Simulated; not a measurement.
HfB:

```
Hf B
1.0
     0.00000    2.31000    2.31000
     2.31000    0.00000    2.31000
     2.31000    2.31000    0.00000
Hf B
1 1
Direct
  0.50000 0.50000 0.50000
  0.00000 0.00000 0.00000
```

Base run:

| Item | Value |
| --- | --- |
| Program | unnamed code |
| Functional | PBE |
| Potentials or basis | built-in PAW soft_1 |
| Cutoff | 420 eV |
| Density cutoff | 1680 eV |
| k mesh | 10 × 10 × 10 |
| Occupations | fermi-dirac, width 0.05 eV |
| Spin | no spin polarisation |

Its results: band gap on the k mesh none (metal or under the smearing width); pressure 29.5 GPa.

**Question.** The run is repeated on the same cell with these changes: functional from PBE to PBEsol; potentials or basis from built-in PAW soft_1 to PseudoDojo standard (PBEsol files); cutoff from 420 eV to 1034 eV; density cutoff from 1680 eV to 4136 eV; valence electrons from 29 to 15. What comes out?

**Answer.** Band gap on the k mesh none (metal or under the smearing width); pressure 24.6 GPa.

Caveats: the pressure on the cell as given is tens of GPa (some runs).

Not every run made on this cell is shown here.

Wall time of the runs with 2 atoms in the input: PBE single point, 1.2 s on one thread of Intel Xeon at 2.3 GHz; PBEsol band structure, 3.6 s on 2 threads of Arm Neoverse V1. This isn't a like-for-like benchmark. The hosts were shared with other jobs. The program was a development build.
